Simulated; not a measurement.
**HfO2: Re on a Hf site**

What does Re on a Hf site do to the electrons of HfO2? The defect is relaxed in a supercell and its densities are compared with the perfect crystal's.

Computed with an electronic-structure code (DFT PBE, scalar-relativistic, plane waves, PAW, unless a step's input says otherwise).

## (1) The system as given

Symmetry: P2_1/c, No. 14, monoclinic system. Conventional cell: a = 5.118 Å, b = 5.186 Å, c = 5.284 Å, α = 90.00°, β = 99.35°, γ = 90.00°. Hf (site symmetry 1) is surrounded by 7 O at 2.03 to 2.25 Å. Around O (site symmetry 1) lie 4 Hf at 2.14 to 2.25 Å. O (site symmetry 1) is surrounded by 3 Hf at 2.03 to 2.12 Å.

Structure file:

```xyz
48
Lattice="4.2593 -5.1857 5.2139 -4.2593 -5.1857 -5.2139 5.9767 5.1857 -5.2139" Properties=species:S:1:pos:R:3 pbc="T T T"
Hf   -3.0279   -4.9798   -4.1294
Hf    2.0901    0.2059   -4.1294
Hf    1.2314   -4.9798    1.0845
Hf    2.0901   -4.9798   -4.1294
Hf    4.3159   -2.3870   -3.6914
Hf    3.4573   -2.3870    1.5224
Hf    4.3159    2.7987   -3.6914
Hf   -0.8021   -2.3870   -3.6914
Hf    3.8866   -0.2059   -1.0845
Hf    4.7453   -0.2059   -6.2984
Hf    3.8866   -5.3916   -1.0845
Hf    9.0046   -0.2059   -1.0845
Hf    6.7787   -2.7987   -1.5224
Hf    1.6607   -7.9844   -1.5224
Hf    2.5194   -2.7987   -6.7363
Hf    1.6607   -2.7987   -1.5224
O     3.6015   -1.2544   -7.9246
O     2.7429   -1.2544   -2.7107
O     7.8609   -1.2544   -2.7107
O     2.7429   -6.4401   -2.7107
O    -1.4549   -3.8473   -5.1101
O     3.6631    1.3384   -5.1101
O     2.8045   -3.8473    0.1038
O     3.6631   -3.8473   -5.1101
O     3.2338    1.2544   -2.5032
O    -1.8842   -3.9313   -2.5032
O     3.2338   -3.9313   -2.5032
O     2.3751   -3.9313    2.7107
O     2.3135   -1.3384   -0.1038
O     3.1722   -1.3384   -5.3176
O     2.3135   -6.5241   -0.1038
O     7.4315   -1.3384   -0.1038
O     6.0587   -3.4661   -3.4062
O     5.2001   -3.4661    1.8076
O     6.0587    1.7196   -3.4062
O     0.9407   -3.4661   -3.4062
O     5.4653   -0.8733   -4.4146
O     4.6066   -0.8733    0.7993
O     5.4653    4.3124   -4.4146
O     0.3473   -0.8733   -4.4146
O     5.0359   -1.7196   -1.8076
O    -0.0821   -6.9053   -1.8076
O     0.7766   -1.7196   -7.0215
O    -0.0821   -1.7196   -1.8076
O     5.6294   -4.3124   -0.7993
O     0.5114   -9.4981   -0.7993
O     1.3701   -4.3124   -6.0132
O     0.5114   -4.3124   -0.7993
```

The runs take a perfect supercell of 48 atoms; the defect goes to fractional position (0.118, 0.876, 0.034).

## (2) The perfect supercell

Input file input.yaml:

```yaml
crystal:
  lattice:
    - [4.259337, -5.1857, 5.213867]
    - [-4.259337, -5.1857, -5.213867]
    - [5.976663, 5.1857, -5.213867]
  atoms:
    - { symbol: Hf, position: [0.1179, 0.87615, 0.03375] }
    - { symbol: Hf, position: [0.1179, 0.37615, 0.53375] }
    - { symbol: Hf, position: [0.6179, 0.37615, 0.03375] }
    - { symbol: Hf, position: [0.6179, 0.87615, 0.53375] }
    - { symbol: Hf, position: [0.5924, 0.58415, 0.71625] }
    - { symbol: Hf, position: [0.5924, 0.08415, 0.21625] }
    - { symbol: Hf, position: [0.0924, 0.08415, 0.71625] }
    - { symbol: Hf, position: [0.0924, 0.58415, 0.21625] }
    - { symbol: Hf, position: [0.3821, 0.12385, 0.46625] }
    - { symbol: Hf, position: [0.3821, 0.62385, 0.96625] }
    - { symbol: Hf, position: [0.8821, 0.62385, 0.46625] }
    - { symbol: Hf, position: [0.8821, 0.12385, 0.96625] }
    - { symbol: Hf, position: [0.9076, 0.41585, 0.78375] }
    - { symbol: Hf, position: [0.9076, 0.91585, 0.28375] }
    - { symbol: Hf, position: [0.4076, 0.91585, 0.78375] }
    - { symbol: Hf, position: [0.4076, 0.41585, 0.28375] }
    - { symbol: O, position: [0.3453, 0.8809, 0.9843] }
    - { symbol: O, position: [0.3453, 0.3809, 0.4843] }
    - { symbol: O, position: [0.8453, 0.3809, 0.9843] }
    - { symbol: O, position: [0.8453, 0.8809, 0.4843] }
    - { symbol: O, position: [0.1466, 0.861, 0.2657] }
    - { symbol: O, position: [0.1466, 0.361, 0.7657] }
    - { symbol: O, position: [0.6466, 0.361, 0.2657] }
    - { symbol: O, position: [0.6466, 0.861, 0.7657] }
    - { symbol: O, position: [0.1547, 0.1191, 0.5157] }
    - { symbol: O, position: [0.1547, 0.6191, 0.0157] }
    - { symbol: O, position: [0.6547, 0.6191, 0.5157] }
    - { symbol: O, position: [0.6547, 0.1191, 0.0157] }
    - { symbol: O, position: [0.3534, 0.139, 0.2343] }
    - { symbol: O, position: [0.3534, 0.639, 0.7343] }
    - { symbol: O, position: [0.8534, 0.639, 0.2343] }
    - { symbol: O, position: [0.8534, 0.139, 0.7343] }
    - { symbol: O, position: [0.8713, 0.66085, 0.86375] }
    - { symbol: O, position: [0.8713, 0.16085, 0.36375] }
    - { symbol: O, position: [0.3713, 0.16085, 0.86375] }
    - { symbol: O, position: [0.3713, 0.66085, 0.36375] }
    - { symbol: O, position: [0.5471, 0.50755, 0.88625] }
    - { symbol: O, position: [0.5471, 0.00755, 0.38625] }
    - { symbol: O, position: [0.0471, 0.00755, 0.88625] }
    - { symbol: O, position: [0.0471, 0.50755, 0.38625] }
    - { symbol: O, position: [0.6287, 0.33915, 0.63625] }
    - { symbol: O, position: [0.6287, 0.83915, 0.13625] }
    - { symbol: O, position: [0.1287, 0.83915, 0.63625] }
    - { symbol: O, position: [0.1287, 0.33915, 0.13625] }
    - { symbol: O, position: [0.9529, 0.49245, 0.61375] }
    - { symbol: O, position: [0.9529, 0.99245, 0.11375] }
    - { symbol: O, position: [0.4529, 0.99245, 0.61375] }
    - { symbol: O, position: [0.4529, 0.49245, 0.11375] }
basis:
  ecutwfc: 420
  fft_grid_basis: typed
kpoints:
  mp_grid: { grid: [2, 2, 2] }
hamiltonian:
  xc: pbe
  pseudopotentials: { kind: paw }
scf:
  occupations: { method: gaussian, width: 0.05 }
output:
  forces: true
  stress: false
  eigenvalues: true
  bader: false
  write_density: true
  volumetric_format: npy
```

On the command line:

```
$ dft run input.yaml --threads 4 --pin off --max-ram 10240MiB --backend cpu --events-out ev --progress --plain --runs-dir out
```

Log, cut to the lines that bear on the results:

```text
Warning: RAYON_NUM_THREADS=4 ignored (pool sized by the plan → 4); use --threads N
[...]
Pseudopotentials: kind: paw
Pseudopotential: Hf, paw, valence charge 26, recommended cutoff 420 eV (normal), Hf.paw
Pseudopotential: O, paw, valence charge 6, recommended cutoff 420 eV (normal), O.paw
Functional definition: PBE
[...]
Crystal: 48 atoms, lattice volume = 553.513 Å³
Basis set: ecut = 420 eV, 10821 PW (Γ), exchange–correlation on 120×120×128 points (8 copies of the dense FFT grid, shifted against one another)
Bands: 365, of which v1, the nominal top of the filled ones, is band 304 counted from 1 (303 counted from 0)
Symmetry: 16 space group operations
Space group: P21/c (ITA 14), of the structure as read, at distance tolerance 8.2e-5 Å
[...]
SCF iter   9: F=-269786.525587 eV  HF=-269786.525587 eV  |F-HF|=6.17e-9  |Δ(HF+E_count)|=   1.84e-8  Δρ=9.21e-7  dr2=6.67e-9  ethr=1.64e-11  ⟨swp⟩=5.0  Hψ=7388  notcnv=0
[...]
SCF converged after 9 iterations
Free energy (F): -269786.525587 eV
[...]
E sigma→0 (E₀):  -269786.525587 eV
Fermi energy:    16.198265 eV
[...]
--- Forces (eV/Å), atoms counted from 1 ---
  atom   1  Hf     0.20656446    -0.00516074     0.09170642
  atom   2  Hf     0.20656446    -0.00516074     0.09170642
  atom   3  Hf     0.20656446    -0.00516074     0.09170642
  atom   4  Hf     0.20656446    -0.00516074     0.09170642
  atom   5  Hf    -0.20656446    -0.00516074    -0.09170642
  atom   6  Hf    -0.20656446    -0.00516074    -0.09170642
  atom   7  Hf    -0.20656446    -0.00516074    -0.09170642
  atom   8  Hf    -0.20656446    -0.00516074    -0.09170642
[...]
--- Band table (eV; the first three rows and the last of 6) ---
[...]
```

It took 15 s on 4 threads of Intel Xeon 6975P-C (Granite Rapids), shared host; peak memory 4 GiB.

## (3) Relaxing the defect cell


Changes to input.yaml since step 2:

```diff
@@ -6,3 +6,3 @@
   atoms:
-    - { symbol: Hf, position: [0.1179, 0.87615, 0.03375] }
+    - { symbol: Re, position: [0.110019855, 0.8737966973, 0.0360584088], spin: 0.5 }
     - { symbol: Hf, position: [0.1179, 0.37615, 0.53375] }
@@ -22,3 +22,3 @@
     - { symbol: Hf, position: [0.4076, 0.41585, 0.28375] }
-    - { symbol: O, position: [0.3453, 0.8809, 0.9843] }
+    - { symbol: O, position: [0.3392276667, 0.8759972041, 0.9761516977], spin: 0.5 }
     - { symbol: O, position: [0.3453, 0.3809, 0.4843] }
@@ -26,3 +26,3 @@
     - { symbol: O, position: [0.8453, 0.8809, 0.4843] }
-    - { symbol: O, position: [0.1466, 0.861, 0.2657] }
+    - { symbol: O, position: [0.1475591086, 0.8656947998, 0.2676199477], spin: 0.5 }
     - { symbol: O, position: [0.1466, 0.361, 0.7657] }
@@ -31,6 +31,6 @@
     - { symbol: O, position: [0.1547, 0.1191, 0.5157] }
-    - { symbol: O, position: [0.1547, 0.6191, 0.0157] }
+    - { symbol: O, position: [0.1544647251, 0.6194914485, 0.0180014802] }
     - { symbol: O, position: [0.6547, 0.6191, 0.5157] }
     - { symbol: O, position: [0.6547, 0.1191, 0.0157] }
-    - { symbol: O, position: [0.3534, 0.139, 0.2343] }
+    - { symbol: O, position: [0.3505254531, 0.1435681978, 0.2358989349] }
     - { symbol: O, position: [0.3534, 0.639, 0.7343] }
@@ -38,3 +38,3 @@
     - { symbol: O, position: [0.8534, 0.139, 0.7343] }
-    - { symbol: O, position: [0.8713, 0.66085, 0.86375] }
+    - { symbol: O, position: [0.8747040037, 0.6579783334, 0.8661465954], spin: 0.5 }
     - { symbol: O, position: [0.8713, 0.16085, 0.36375] }
@@ -44,3 +44,3 @@
     - { symbol: O, position: [0.5471, 0.00755, 0.38625] }
-    - { symbol: O, position: [0.0471, 0.00755, 0.88625] }
+    - { symbol: O, position: [0.0379910982, 0.006302015, 0.8835341397], spin: 0.5 }
     - { symbol: O, position: [0.0471, 0.50755, 0.38625] }
@@ -51,5 +51,7 @@
     - { symbol: O, position: [0.9529, 0.49245, 0.61375] }
-    - { symbol: O, position: [0.9529, 0.99245, 0.11375] }
+    - { symbol: O, position: [0.9517071115, 0.99103017, 0.113291822], spin: 0.5 }
     - { symbol: O, position: [0.4529, 0.99245, 0.61375] }
     - { symbol: O, position: [0.4529, 0.49245, 0.11375] }
+magnetization:
+  spin_polarized: true
 basis:
@@ -67,5 +69,10 @@
   stress: false
-  eigenvalues: true
+  eigenvalues: false
   bader: false
-  write_density: true
+  write_density: false
   volumetric_format: npy
+  populations: true
+relax:
+  adjacent_minimum: "off"
+  max_steps: 25
+  f_tol: 0.05
```

On the command line:

```
$ dft run input.yaml --threads 4 --pin off --max-ram 10240MiB --backend cpu --events-out ev --progress --plain --runs-dir out
```

Log:

```text
settings of this run that can trade accuracy for cost: output.eigenvalues: false. Do not mix this run's numbers with those of runs without the same settings; the input reference describes each key
Warning: RAYON_NUM_THREADS=4 ignored (pool sized by the plan → 4); use --threads N
Engine: dft, x86_64-unknown-linux-gnu
[... 1 set-up line as earlier in the session ...]
Pseudopotential: Re, paw, valence charge 15, recommended cutoff 420 eV (normal), Re.paw
[... 3 set-up lines as earlier in the session ...]
  parameter kappa = 0.804
  parameter beta = 0.06672455060314922
  exchange = pbe_x(kappa = kappa, mu = beta*pi^2/3)
  correlation = pbe_c(beta = beta)
Crystal: 48 atoms, lattice volume = 553.513 Å³
Basis set: ecut = 420 eV, 10821 PW (Γ), exchange–correlation on 120×120×128 points (8 copies of the dense FFT grid, shifted against one another)
Bands: 360, of which v1, the nominal top of the filled ones, is band 299 counted from 1 (298 counted from 0)
Symmetry: 1 space group operations
Space group: P1 (ITA 1), of the structure as read, at distance tolerance 8.2e-5 Å
Magnetic group: BNS 1.1 (UNI 1), of the structure as read, at distance tolerance 8.2e-5 Å
k-points: 8
Non-local potential: Re, projectors of the file, l = 0: 3, l = 1: 2, l = 2: 2, l = 3: 1
Non-local potential: Hf, projectors of the file, l = 0: 3, l = 1: 2, l = 2: 2, l = 3: 3
Non-local potential: O, projectors of the file, l = 0: 2, l = 1: 2, l = 2: 1
PAW form: soft (Blöchl's): semilocal exchange-correlation on the pseudo side does not see the compensation charge
PAW one-centre angular grid: Re, 590 points (default); XC on 64 Gauss nodes
PAW one-centre angular grid: Hf, 590 points (default); XC on 64 Gauss nodes
PAW one-centre angular grid: O, 110 points (default); XC on 64 Gauss nodes
Initial density: superposition of atomic densities (chi_scale 0.1, normalization cell, long waves kept (reshape's long-wave potential 0.26 eV rms))
Starting moments: Σ|m| = 3 μB on 6 of 48 sites
Initial wavefunctions: pseudopotential atomic-orbital guess
Functional: x = pbe(κ = 0.804, μ = 0.2195149727645171), c = pbe(β = 0.06672455060314922)
SCF iter   1: F=—  HF=-264935.489969 eV  |F-HF|=—  |Δ(HF+E_count)|=         —  Δρ=5.46e-2 (↑5.46e-2 ↓4.66e-2)  dr2=9.54e1  dr2_m=6.15e-1  M=1.123 μB ∫|m|=1.427 μB  β_m=0.30  ethr=3.10e-3  ⟨swp⟩=5.1  Hψ=17613  notcnv=0  defer=368
Mixer restart at iter 1: flushing history
preconditioner: auto → Kerker (q_TF=auto, 2.763 Å⁻¹)  [metal: Δε(μ)=0.009 eV  Ē_g=18.638 eV  σ=0.050 eV  W_gap=0.10  n_scr=202 (ndim 8)  ℏωp=37.3 eV  f_vac=0.008  D(μ)=20.33/eV (n_scr^D=160)]
spin=Collinear: Kerker preconditioning applied to the charge; magnetization (m = ρ↑ − ρ↓) channel mixes plain (no charge-response kernel on spin).
SCF iter   2: F=—  HF=-264926.378142 eV  |F-HF|=—  |Δ(HF+E_count)|=    9.11e0  Δρ=3.50e-2 (↑3.50e-2 ↓3.14e-2)  dr2=4.58e1  dr2_m=3.90e-1  M=1.097 μB ∫|m|=1.375 μB  β_m=0.53  ethr=3.10e-3  ⟨swp⟩=3.0  Hψ=11119  notcnv=0  defer=839
SCF iter   3: F=—  HF=-264923.563145 eV  |F-HF|=—  |Δ(HF+E_count)|=    2.81e0  Δρ=1.55e-2 (↑1.36e-2 ↓1.55e-2)  dr2=6.90e0  dr2_m=9.35e-2  M=1.000 μB ∫|m|=1.191 μB  β_m=0.57  ethr=3.10e-3  ⟨swp⟩=3.3  Hψ=9450  notcnv=0  defer=845
SCF iter   4: F=—  HF=-264924.593908 eV  |F-HF|=—  |Δ(HF+E_count)|=    1.03e0  Δρ=7.85e-3 (↑6.60e-3 ↓7.85e-3)  dr2=1.53e0  dr2_m=3.16e-2  M=1.000 μB ∫|m|=1.094 μB  β_m=0.67  ethr=1.16e-3  ⟨swp⟩=2.6  Hψ=11451  notcnv=0  defer=882
SCF iter   5: F=—  HF=-264924.748392 eV  |F-HF|=—  |Δ(HF+E_count)|=   1.54e-1  Δρ=3.29e-3 (↑3.14e-3 ↓3.29e-3)  dr2=4.30e-1  dr2_m=2.20e-3  M=1.000 μB ∫|m|=1.087 μB  β_m=0.83  ethr=2.57e-4  ⟨swp⟩=2.0  Hψ=10564  notcnv=0  defer=882
SCF iter   6: F=—  HF=-264924.768930 eV  |F-HF|=—  |Δ(HF+E_count)|=   2.05e-2  Δρ=1.92e-3 (↑1.82e-3 ↓1.92e-3)  dr2=1.23e-1  dr2_m=8.86e-4  M=1.000 μB ∫|m|=1.095 μB  β_m=0.81  ethr=7.21e-5  ⟨swp⟩=2.4  Hψ=11027  notcnv=0  defer=879
[... 120 lines left out ...]
    - { symbol: O, position: [0.844105880807211, 0.38140172869953903, 0.9836824708780845] }
    - { symbol: O, position: [0.8433744001790004, 0.8816034699229761, 0.48318329824732076] }
    - { symbol: O, position: [0.1513726322813142, 0.8645847117982335, 0.2723141391877997] }
    - { symbol: O, position: [0.1467060738534341, 0.3623021023931006, 0.7688924210416334] }
    - { symbol: O, position: [0.6436090226609931, 0.3584641083052778, 0.2648512776578793] }
    - { symbol: O, position: [0.6475117472820489, 0.8607631226054331, 0.7667337541424237] }
    - { symbol: O, position: [0.15480383795938835, 0.11976376645419867, 0.5184562969454035] }
    - { symbol: O, position: [0.15475777908496144, 0.6301011408334523, 0.018985497139273028] }
    - { symbol: O, position: [0.6540760002046891, 0.6183307155132123, 0.5150450327544045] }
    - { symbol: O, position: [0.6558022032194032, 0.11726653559729278, 0.015922310753497815] }
    - { symbol: O, position: [0.3456792529591693, 0.13500734243349843, 0.22871633533132782] }
    - { symbol: O, position: [0.35212579419645157, 0.6385427991119854, 0.7327573415294959] }
    - { symbol: O, position: [0.8514424735321382, 0.6389265673155604, 0.23373483249161525] }
    - { symbol: O, position: [0.8553472073052797, 0.1382880034888259, 0.7376878916254052] }
    - { symbol: O, position: [0.8714717153531086, 0.6636789426465546, 0.8658078709139876] }
    - { symbol: O, position: [0.8664845809851991, 0.1596447281214099, 0.35810849816360946] }
    - { symbol: O, position: [0.3682473849639218, 0.16159907669624973, 0.8647169074063548] }
    - { symbol: O, position: [0.36621661116486925, 0.661142140821263, 0.3637306682028562] }
    - { symbol: O, position: [0.5464302055139559, 0.5037424070821171, 0.8860026925759277] }
    - { symbol: O, position: [0.5506675441118405, 0.0074173155779515415, 0.38922160537531897] }
    - { symbol: O, position: [0.051436518161859845, -0.00128183594420328, 0.8894428167948742] }
    - { symbol: O, position: [0.04604254328727815, 0.5025044173453896, 0.38453054614214194] }
    - { symbol: O, position: [0.6341062788247481, 0.3405047835095997, 0.6372577157413588] }
    - { symbol: O, position: [0.6311365770175572, 0.8388726635458467, 0.13288029467935558] }
    - { symbol: O, position: [0.131310054889974, 0.8385623656298764, 0.6332195286603801] }
    - { symbol: O, position: [0.13057309740495734, 0.3384199630856315, 0.13359208370482142] }
    - { symbol: O, position: [0.9511990926880347, 0.4938004160479863, 0.6115057842895391] }
    - { symbol: O, position: [0.9604773538007675, 0.9901833600697303, 0.11245777289843026] }
    - { symbol: O, position: [0.45406266583980426, 0.9981642842305998, 0.6155004848296248] }
    - { symbol: O, position: [0.4518728048721278, 0.4981498267410882, 0.11417513766617335] }
--- Löwdin populations: 48 sites ---
  site symbol       q [e]    m [muB]
     0     Re     13.5414     0.8128
     1     Hf     24.5764     0.0002
     2     Hf     24.5784     0.0003
     3     Hf     24.5810     0.0000
     4     Hf     24.5917     0.0112
     5     Hf     24.5855     0.0016
     6     Hf     24.5921     0.0015
     7     Hf     24.5774     0.0053
     8     Hf     24.5848     0.0005
     9     Hf     24.5792     0.0032
    10     Hf     24.5756    -0.0001
    11     Hf     24.5745     0.0032
    12     Hf     24.5831     0.0008
    13     Hf     24.5804     0.0085
    14     Hf     24.5847     0.0004
    15     Hf     24.5830     0.0006
    16      O      6.6788     0.0141
    17      O      6.6891     0.0015
    18      O      6.6852    -0.0000
    19      O      6.6852     0.0000
    20      O      6.6711     0.0089
    21      O      6.6897     0.0005
    22      O      6.6857     0.0007
    23      O      6.6825     0.0003
    24      O      6.6845     0.0004
    25      O      6.6663     0.0034
    26      O      6.6846     0.0009
    27      O      6.6878     0.0002
    28      O      6.6808     0.0113
    29      O      6.6847     0.0007
    30      O      6.6824     0.0010
    31      O      6.6815     0.0004
    32      O      6.6399     0.0453
    33      O      6.6496     0.0002
    34      O      6.6374     0.0003
    35      O      6.6432     0.0006
    36      O      6.6433     0.0021
    37      O      6.6375     0.0013
    38      O      6.6417     0.0124
    39      O      6.6437    -0.0000
    40      O      6.6428     0.0014
    41      O      6.6444     0.0017
    42      O      6.6371     0.0001
    43      O      6.6478     0.0017
    44      O      6.6379     0.0005
    45      O      6.6349     0.0252
    46      O      6.6441     0.0005
    47      O      6.6471    -0.0000
  spilling = 0.002578 (of n_electrons = 597.000000)
settings of this run that can trade accuracy for cost: output.eigenvalues: false. Do not mix this run's numbers with those of runs without the same settings; the input reference describes each key
```

Run time: 5.6 min. Hardware: 4 threads of Intel Xeon 6975P-C (Granite Rapids), shared host; peak memory 5.1 GiB.

```csv
step,energy from step 1 (eV),largest force component (eV/Å)
1,0.000,1.708
2,-0.324,0.535
3,-0.436,0.251
4,-0.427,0.773
5,-0.468,0.060
6,-0.472,0.026
```

[end of part 1 of 4]
